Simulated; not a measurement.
**MnMoN3: a trial structure relaxed**

The task: take a trial cell of MnMoN3 to zero force and stress.

Computed with an electronic-structure code (DFT PBE, scalar-relativistic, plane waves, PAW, unless a step's input says otherwise).

## (1) The system as given

The structure is cubic, space group Pm-3m (No. 221). Conventional cell: a = 3.714 Å, b = 3.714 Å, c = 3.714 Å, α = 90.00°, β = 90.00°, γ = 90.00°. Mn (site symmetry m-3m) is surrounded by 6 N at 1.86 Å. Around Mo (site symmetry m-3m) lie 12 N at 2.63 Å. N (site symmetry 4/mmm) is surrounded by 2 Mn at 1.86 Å and 4 Mo at 2.63 Å.

Coordinates:

```
CELL_PARAMETERS angstrom
3.71402 0.00000 0.00000
0.00000 3.71402 0.00000
0.00000 0.00000 3.71402
ATOMIC_POSITIONS crystal
Mn 0.50000 0.50000 0.50000
Mo 0.00000 0.00000 0.00000
N 0.00000 0.50000 0.50000
N 0.50000 0.50000 0.00000
N 0.50000 0.00000 0.50000
```

The cell is invented: species swapped into a database cell of CsYbF3 (Pm-3m, No. 221), with Mo on the Cs sites, Mn on the Yb sites and N on the F sites. Lengths come from tabulated atomic sizes and are only a guess.

## (2) A first look at the guess

The input, input.yaml:

```yaml
crystal:
  lattice:
    - [3.71402264, 0.0, 0.0]
    - [0.0, 3.71402264, 0.0]
    - [0.0, 0.0, 3.71402264]
  atoms:
    - { symbol: Mn, position: [0.5, 0.5, 0.5], spin: -4.0 }
    - { symbol: Mo, position: [0.0, 0.0, 0.0], spin: -1.0 }
    - { symbol: "N", position: [0.0, 0.5, 0.5] }
    - { symbol: "N", position: [0.5, 0.5, 0.0] }
    - { symbol: "N", position: [0.5, 0.0, 0.5] }
basis:
  ecutwfc: 420
kpoints:
  mp_grid: { grid: [6, 6, 6] }
hamiltonian:
  xc: pbe
scf:
  occupations: { method: gaussian, width: 0.1 }
  lower_state_search: "off"
output:
  forces: true
  stress: true
  eigenvalues: true
  populations: true
magnetization:
  spin_polarized: true
```

Run with:

```sh
dft run input.yaml --threads 1 --pin off --max-ram 2560MiB --backend cpu --events-out ev --progress --plain --runs-dir out
```

Output:

```text
Warning: RAYON_NUM_THREADS=1 ignored (pool sized by the plan → 1); use --threads N
Engine: dft, aarch64-unknown-linux-gnu
Pseudopotentials: kind: paw
Pseudopotential: Mn, paw, valence charge 15, recommended cutoff 420 eV (normal), Mn.paw
Pseudopotential: Mo, paw, valence charge 14, recommended cutoff 420 eV (normal), Mo.paw
Pseudopotential: N, paw, valence charge 5, recommended cutoff 420 eV (normal), N.paw
Functional definition: PBE
  parameter kappa = 0.804
  parameter beta = 0.06672455060314922
  exchange = pbe_x(kappa = kappa, mu = beta*pi^2/3)
  correlation = pbe_c(beta = beta)
Crystal: 5 atoms, lattice volume = 51.231 Å³
Basis set: ecut = 420 eV, 1021 PW (Γ), exchange–correlation on 50×50×50 points (8 copies of the dense FFT grid, shifted against one another)
Bands: 30, of which v1, the nominal top of the filled ones, is band 22 counted from 1 (21 counted from 0)
Symmetry: 48 space group operations
Space group: Pm-3m (ITA 221), of the structure as read, at distance tolerance 3.7e-5 Å
Magnetic group: BNS 221.92 (UNI 1594), of the structure as read, at distance tolerance 3.7e-5 Å
k-points: 20 of 216
Non-local potential: Mn, projectors of the file, l = 0: 3, l = 1: 2, l = 2: 3, l = 3: 1
Non-local potential: Mo, projectors of the file, l = 0: 3, l = 1: 2, l = 2: 2, l = 3: 1
Non-local potential: N, projectors of the file, l = 0: 2, l = 1: 2, l = 2: 1
PAW form: soft (Blöchl's): semilocal exchange-correlation on the pseudo side does not see the compensation charge
PAW one-centre angular grid: Mn, 590 points (default); XC on 64 Gauss nodes
PAW one-centre angular grid: Mo, 590 points (default); XC on 64 Gauss nodes
PAW one-centre angular grid: N, 110 points (default); XC on 64 Gauss nodes
Initial density: superposition of atomic densities (chi_scale 0.1, normalization cell, long waves kept (reshape's long-wave potential 0.00 eV rms))
Starting moments: Σ|m| = 5 μB on 2 of 5 sites
Initial wavefunctions: pseudopotential atomic-orbital guess
Functional: x = pbe(κ = 0.804, μ = 0.2195149727645171), c = pbe(β = 0.06672455060314922)
SCF iter   1: F=—  HF=-10014.566699 eV  |F-HF|=—  |Δ(HF+E_count)|=         —  Δρ=2.04e-1 (↑2.04e-1 ↓1.37e-1)  dr2=9.51e1  dr2_m=3.21e0  M=-2.694 μB ∫|m|=2.839 μB  β_m=0.30  ethr=3.10e-3  ⟨swp⟩=5.1  Hψ=4092  notcnv=0
preconditioner: auto → Kerker (q_TF=auto, 2.660 Å⁻¹)  [metal: Δε(μ)=0.047 eV  Ē_g=9.591 eV  σ=0.100 eV  W_gap=0.26  n_scr=18 (ndim 8)  ℏωp=27.5 eV  f_vac=0.000  D(μ)=1.01/eV (n_scr^D=6)]
spin=Collinear: Kerker preconditioning applied to the charge; magnetization (m = ρ↑ − ρ↓) channel mixes plain (no charge-response kernel on spin).
SCF iter   2: F=—  HF=-10003.037392 eV  |F-HF|=—  |Δ(HF+E_count)|=    1.15e1  Δρ=1.00e-1 (↑5.74e-2 ↓1.00e-1)  dr2=1.01e1  dr2_m=1.46e0  M=-3.005 μB ∫|m|=3.250 μB  β_m=0.30  ethr=3.10e-3  ⟨swp⟩=3.2  Hψ=2968  notcnv=0  defer=53
SCF iter   3: F=—  HF=-10002.207093 eV  |F-HF|=—  |Δ(HF+E_count)|=   8.30e-1  Δρ=6.57e-2 (↑5.48e-2 ↓6.57e-2)  dr2=1.69e0  dr2_m=1.12e0  M=-2.569 μB ∫|m|=3.132 μB  β_m=0.30  ethr=3.10e-3  ⟨swp⟩=5.6  Hψ=7854  notcnv=0  defer=6
automatic band count: the SCF goes on with 35 bands, as 30 were too few: the levels above may hold too much charge
SCF iter   4: F=—  HF=-10002.194478 eV  |F-HF|=—  |Δ(HF+E_count)|=   1.26e-2  Δρ=4.51e-2 (↑3.38e-2 ↓4.51e-2)  dr2=8.30e-1  dr2_m=5.46e-1  M=-2.703 μB ∫|m|=3.171 μB  β_m=0.30  ethr=3.10e-3  ⟨swp⟩=2.0  Hψ=2011  notcnv=0  defer=158
SCF iter   5: F=—  HF=-10002.204342 eV  |F-HF|=—  |Δ(HF+E_count)|=   9.86e-3  Δρ=4.14e-2 (↑2.50e-2 ↓4.14e-2)  dr2=1.27e0  dr2_m=4.03e-1  M=-2.510 μB ∫|m|=3.273 μB  β_m=0.30  ethr=1.89e-3  ⟨swp⟩=2.2  Hψ=2375  notcnv=0  defer=174
SCF iter   6: F=—  HF=-10002.210244 eV  |F-HF|=—  |Δ(HF+E_count)|=   5.90e-3  Δρ=2.44e-2 (↑2.44e-2 ↓1.36e-2)  dr2=5.13e-1  dr2_m=1.26e-1  M=-2.714 μB ∫|m|=3.282 μB  β_m=0.30  ethr=1.89e-3  ⟨swp⟩=2.0  Hψ=2027  notcnv=0  defer=176
SCF iter   7: F=—  HF=-10002.249477 eV  |F-HF|=—  |Δ(HF+E_count)|=   3.92e-2  Δρ=3.54e-2 (↑1.22e-2 ↓3.54e-2)  dr2=9.36e-1  dr2_m=2.12e-1  M=-2.518 μB ∫|m|=3.365 μB  β_m=0.30  ethr=1.17e-3  ⟨swp⟩=2.0  Hψ=1540  notcnv=0  defer=176
SCF iter   8: F=—  HF=-10002.274213 eV  |F-HF|=—  |Δ(HF+E_count)|=   2.47e-2  Δρ=2.45e-2 (↑2.45e-2 ↓9.40e-3)  dr2=9.00e-1  dr2_m=4.41e-2  M=-2.695 μB ∫|m|=3.324 μB  β_m=0.30  ethr=1.17e-3  ⟨swp⟩=2.0  Hψ=1891  notcnv=0  defer=177
SCF iter   9: F=—  HF=-10002.243931 eV  |F-HF|=—  |Δ(HF+E_count)|=   3.03e-2  Δρ=1.43e-2 (↑1.43e-2 ↓7.61e-3)  dr2=9.10e-2  dr2_m=5.14e-2  M=-2.697 μB ∫|m|=3.408 μB  β_m=0.30  ethr=1.17e-3  ⟨swp⟩=2.0  Hψ=1548  notcnv=0  defer=176
SCF iter  10: F=—  HF=-10002.249657 eV  |F-HF|=—  |Δ(HF+E_count)|=   5.73e-3  Δρ=1.08e-2 (↑1.08e-2 ↓9.88e-3)  dr2=2.05e-3  dr2_m=4.96e-2  M=-2.684 μB ∫|m|=3.486 μB  β_m=0.30  ethr=2.07e-4  ⟨swp⟩=1.6  Hψ=1429  notcnv=0  defer=177
SCF iter  11: F=—  HF=-10002.259953 eV  |F-HF|=—  |Δ(HF+E_count)|=   1.03e-2  Δρ=9.25e-3 (↑9.25e-3 ↓9.14e-3)  dr2=1.32e-4  dr2_m=3.96e-2  M=-2.718 μB ∫|m|=3.555 μB  β_m=0.30  ethr=4.65e-6  ⟨swp⟩=2.3  Hψ=1869  notcnv=0  defer=177
SCF iter  12: F=—  HF=-10002.269249 eV  |F-HF|=—  |Δ(HF+E_count)|=   9.30e-3  Δρ=8.78e-3 (↑8.15e-3 ↓8.78e-3)  dr2=3.84e-4  dr2_m=3.36e-2  M=-2.748 μB ∫|m|=3.623 μB  β_m=0.30  ethr=3.01e-7  ⟨swp⟩=2.1  Hψ=2119  notcnv=0  defer=177
SCF iter  13: F=—  HF=-10002.277661 eV  |F-HF|=—  |Δ(HF+E_count)|=   8.41e-3  Δρ=8.15e-3 (↑7.51e-3 ↓8.15e-3)  dr2=4.60e-4  dr2_m=2.87e-2  M=-2.776 μB ∫|m|=3.689 μB  β_m=0.30  ethr=3.01e-7  ⟨swp⟩=2.0  Hψ=2130  notcnv=0  defer=175
SCF iter  14: F=—  HF=-10002.285581 eV  |F-HF|=—  |Δ(HF+E_count)|=   7.92e-3  Δρ=8.80e-3 (↑6.31e-3 ↓8.80e-3)  dr2=5.49e-3  dr2_m=2.63e-2  M=-2.799 μB ∫|m|=3.754 μB  β_m=0.30  ethr=3.01e-7  ⟨swp⟩=2.0  Hψ=2114  notcnv=0  defer=175
Mixer restart at iter 14: flushing history
spin-set hold released at iteration 14 (site moments contracting): the magnetisation degrees of freedom join the quasi-Newton model from the next iteration; the mixer history was flushed
SCF iter  15: F=—  HF=-10002.292516 eV  |F-HF|=—  |Δ(HF+E_count)|=   6.93e-3  Δρ=7.46e-3 (↑7.46e-3 ↓5.64e-3)  dr2=3.97e-3  dr2_m=1.97e-2  M=-2.828 μB ∫|m|=3.806 μB  β_m=0.65  ethr=3.01e-7  ⟨swp⟩=2.2  Hψ=2331  notcnv=0  defer=175
SCF iter  16: F=—  HF=-10002.307054 eV  |F-HF|=—  |Δ(HF+E_count)|=   1.45e-2  Δρ=9.78e-3 (↑3.85e-3 ↓9.78e-3)  dr2=3.68e-2  dr2_m=1.89e-2  M=-2.858 μB ∫|m|=3.930 μB  β_m=0.15  ethr=3.01e-7  ⟨swp⟩=2.7  Hψ=2610  notcnv=0  defer=173
SCF iter  17: F=—  HF=-10002.314730 eV  |F-HF|=—  |Δ(HF+E_count)|=   7.68e-3  Δρ=4.98e-3 (↑4.98e-3 ↓4.78e-3)  dr2=1.70e-3  dr2_m=1.08e-2  M=-2.886 μB ∫|m|=4.023 μB  β_m=0.23  ethr=3.01e-7  ⟨swp⟩=2.6  Hψ=2620  notcnv=0  defer=174
SCF iter  18: F=—  HF=-10002.330234 eV  |F-HF|=—  |Δ(HF+E_count)|=   1.55e-2  Δρ=3.08e-3 (↑2.56e-3 ↓3.08e-3)  dr2=4.56e-4  dr2_m=3.67e-3  M=-2.951 μB ∫|m|=4.250 μB  β_m=0.75  ethr=3.01e-7  ⟨swp⟩=3.2  Hψ=2612  notcnv=0  defer=173
SCF iter  19: F=—  HF=-10002.337239 eV  |F-HF|=—  |Δ(HF+E_count)|=   7.00e-3  Δρ=1.39e-3 (↑1.39e-3 ↓7.63e-4)  dr2=3.79e-4  dr2_m=5.19e-4  M=-2.984 μB ∫|m|=4.459 μB  β_m=0.88  ethr=3.01e-7  ⟨swp⟩=3.0  Hψ=2555  notcnv=0  defer=172
SCF iter  20: F=—  HF=-10002.338427 eV  |F-HF|=—  |Δ(HF+E_count)|=   1.19e-3  Δρ=5.09e-4 (↑5.09e-4 ↓4.21e-4)  dr2=4.13e-4  dr2_m=6.02e-5  M=-2.992 μB ∫|m|=4.602 μB  β_m=0.94  ethr=3.01e-7  ⟨swp⟩=2.9  Hψ=2328  notcnv=0  defer=172
SCF iter  21: F=—  HF=-10002.338451 eV  |F-HF|=—  |Δ(HF+E_count)|=   2.43e-5  Δρ=2.96e-4 (↑2.96e-4 ↓1.57e-4)  dr2=5.98e-5  dr2_m=1.30e-5  M=-2.993 μB ∫|m|=4.590 μB  β_m=0.97  ethr=3.01e-7  ⟨swp⟩=2.0  Hψ=1799  notcnv=0  defer=172
SCF iter  22: F=—  HF=-10002.337544 eV  |F-HF|=—  |Δ(HF+E_count)|=   9.07e-4  Δρ=1.18e-4 (↑1.18e-4 ↓6.68e-5)  dr2=7.71e-6  dr2_m=2.74e-6  M=-2.995 μB ∫|m|=4.601 μB  β_m=0.98  ethr=1.36e-7  ⟨swp⟩=2.3  Hψ=1747  notcnv=0  defer=176
SCF iter  23: F=—  HF=-10002.337546 eV  |F-HF|=—  |Δ(HF+E_count)|=   1.76e-6  Δρ=3.10e-5 (↑3.10e-5 ↓2.53e-5)  dr2=1.63e-6  dr2_m=6.53e-8  M=-2.998 μB ∫|m|=4.605 μB  β_m=0.93  ethr=1.75e-8  ⟨swp⟩=1.9  Hψ=1546  notcnv=0  defer=176
SCF iter  24: F=—  HF=-10002.337546 eV  |F-HF|=—  |Δ(HF+E_count)|=   9.99e-8  Δρ=1.47e-5 (↑1.47e-5 ↓1.25e-5)  dr2=2.12e-7  dr2_m=2.91e-8  M=-2.998 μB ∫|m|=4.605 μB  β_m=0.97  ethr=3.71e-9  ⟨swp⟩=1.3  Hψ=1233  notcnv=0  defer=176
iter 25 met the thresholds in force, and the SCF goes on: an eigenvalue changes by 0.93 meV, over its tolerance of 0.50 meV (output.eigenvalues, Limitations)
SCF iter  25: F=-10002.337546 eV  HF=-10002.337546 eV  |F-HF|=3.05e-8  |Δ(HF+E_count)|=   2.72e-8  Δρ=6.44e-6 (↑6.15e-6 ↓6.44e-6)  dr2=4.53e-8  dr2_m=5.18e-9  M=-2.998 μB ∫|m|=4.606 μB  β_m=0.98  ethr=2.27e-10  ⟨swp⟩=8.8  Hψ=5146  notcnv=0
SCF iter  26: F=-10002.337546 eV  HF=-10002.337546 eV  |F-HF|=1.95e-9  |Δ(HF+E_count)|=   4.56e-9  Δρ=9.41e-7 (↑9.29e-7 ↓9.41e-7)  dr2=2.07e-9  dr2_m=2.48e-11  M=-2.998 μB ∫|m|=4.606 μB  ethr=1.03e-10  ⟨swp⟩=2.0  Hψ=3691  notcnv=0
SCF 1 converged in 26 iterations: F = -10002.337546 eV  dr2 = 2.07e-9
SCF converged after 26 iterations
an eigenvalue changed by more than its tolerance at an iteration that met the thresholds in force, so the SCF went on 1 time: the last check found none over its tolerance
Magnetization: -2.9982 μB (20.5009 up, 23.4991 down)
Absolute magnetization: 4.6061 μB (∫|ρ↑−ρ↓|, with the PAW one-centre terms)
Spin contamination: 0.3271 ħ² per cell (⟨S²⟩ above its minimum at these occupations)
Per-site moments (μB) at R_I (Å): [(-1.4762595616137666, 0.7660171695), (-1.712207712001183, 1.08331187011755), (0.22689546482241923, 0.7660171695), (0.22689546482241899, 0.7660171695), (0.22689546482241899, 0.7660171695)]
Free energy (F): -10002.337546 eV
Harris-Foulkes:  -10002.337546 eV  (|F-HF|=1.95e-9)
Internal energy: -10002.320026 eV  (E = F + TS)
E sigma→0 (E₀):  -10002.328786 eV
Entropy (-TS):   -0.017520 eV (-3.504 meV/atom)
Fermi energy:    14.574725 eV
--- Per-component energies (eV) ---
  E_band       = -320.933005
  E_kinetic    = 1121.736411
  E_local      = -3492.753215  (includes V_loc(G=0)·N_el)
  E_nonlocal   = 515.885101
  E_hartree    = 1308.184378
  E_xc         = -473.662082
  E_vxc        = -598.682879  (∫ρ·V_xc dr)
  E_paw        = -4873.301851  (= ΣΔE_a)
  E_vpaw       = -483.486099  (= ΣTr[D̂ρ^β])
  E_aug_tail   = 0.000354  (compensation charges beyond the density's cutoff)
  E_ewald      = -4108.409122
  E_smearing   = -0.017520  (= −TS)
  E_closure    = 0.000000  (closes the sum)
  Σ components = -10002.337546   (vs F -10002.337546, Δ=0.00e0)
--- Forces (eV/Å), atoms counted from 1 ---
  atom   1  Mn     0.00000000    -0.00000000    -0.00000000
  atom   2  Mo     0.00000000    -0.00000000    -0.00000000
  atom   3  N      0.00000000     0.00000000    -0.00000000
  atom   4  N      0.00000000    -0.00000000    -0.00000000
  atom   5  N      0.00000000    -0.00000000    -0.00000000
  max |Σ_I F_I| component: 4.47e-29 eV/Å
--- Stress (GPa, compression-positive) ---
      -10.040702       0.000000       0.000000
        0.000000     -10.040702       0.000000
        0.000000       0.000000     -10.040702
  P = ⅓ Tr σ = -10.0407 GPa (-100.407 kbar)
--- Band table (eV; the first three rows and the last of 40) ---
  k-point 0 ↑: bands = ["-64.8981", "-46.7589", "-33.6932", "-33.6932", "-33.6932", "-20.6637", "-20.6637", "-20.6637", "-2.4091", "0.4963", "0.4963", "9.4118", "9.4118", "9.4118", "12.7921", "12.7921", "12.7921", "13.2910", "13.2910", "13.2910", "13.9570", "13.9570", "14.1356", "14.1356", "14.1356", "15.5054", "15.5054", "15.5054", "16.1635", "16.1635", "18.5702", "29.0837", "29.1285", "29.1285", "30.4549"]
  k-point 1 ↑: bands = ["-64.8981", "-46.7585", "-33.6947", "-33.6930", "-33.6930", "-20.6754", "-20.6626", "-20.6626", "-2.2039", "0.4382", "0.5367", "9.0855", "9.4043", "9.4043", "11.7113", "11.7113", "11.8194", "12.8395", "13.3865", "13.6982", "13.6982", "14.3650", "14.6923", "14.6923", "14.9559", "15.3933", "15.9970", "15.9970", "16.2335", "17.2175", "19.2863", "27.3224", "29.4107", "29.5223", "29.6049"]
  k-point 2 ↑: bands = ["-64.8980", "-46.7575", "-33.6977", "-33.6926", "-33.6926", "-20.6989", "-20.6605", "-20.6605", "-1.6875", "0.2028", "0.6202", "8.6289", "9.4209", "9.4209", "10.7654", "10.7654", "10.8320", "11.3166", "13.4331", "13.4331", "13.6192", "15.0384", "15.1271", "15.7326", "15.7923", "15.7923", "16.6344", "16.8944", "16.8944", "18.3809", "20.8626", "24.8013", "28.2808", "28.2808", "30.2161"]
  k-point 19 ↓: bands = ["-66.8108", "-48.0729", "-35.5551", "-35.5551", "-35.5551", "-22.1590", "-22.1590", "-22.1590", "0.6920", "0.6920", "0.6920", "7.4792", "7.8325", "7.8325", "7.8325", "8.4770", "8.4770", "14.0364", "14.0364", "14.0364", "14.0775", "14.0775", "14.5057", "14.5057", "14.5057", "15.1784", "15.1784", "15.1784", "18.1197", "20.6601", "20.6601", "27.1266", "27.1266", "27.1266", "28.8737"]
--- Löwdin populations: 5 sites ---
  site symbol       q [e]    m [muB]
     0     Mn     14.0511    -1.6885
     1     Mo     12.9854    -2.1588
     2      N      5.6064     0.2897
     3      N      5.6064     0.2897
     4      N      5.6064     0.2897
  spilling = 0.003282 (of n_electrons = 44.000000)
```

Wall time 12 s (1 thread of Arm Neoverse V1, shared host); peak memory 0.35 GiB.

By site:

```csv
atom,moment in the atom's sphere (μB),Löwdin electrons
Mn1,-1.48,14.05
Mo2,-1.71,12.99
N3,0.23,5.61
N4,0.23,5.61
N5,0.23,5.61
```

The probe gives pressure -10.0 GPa, largest force 0.00 eV/Å, gap on this mesh none (metal). A guess like this is first relaxed loosely on the coarse mesh.

(Part 1 of 4 ends here.)
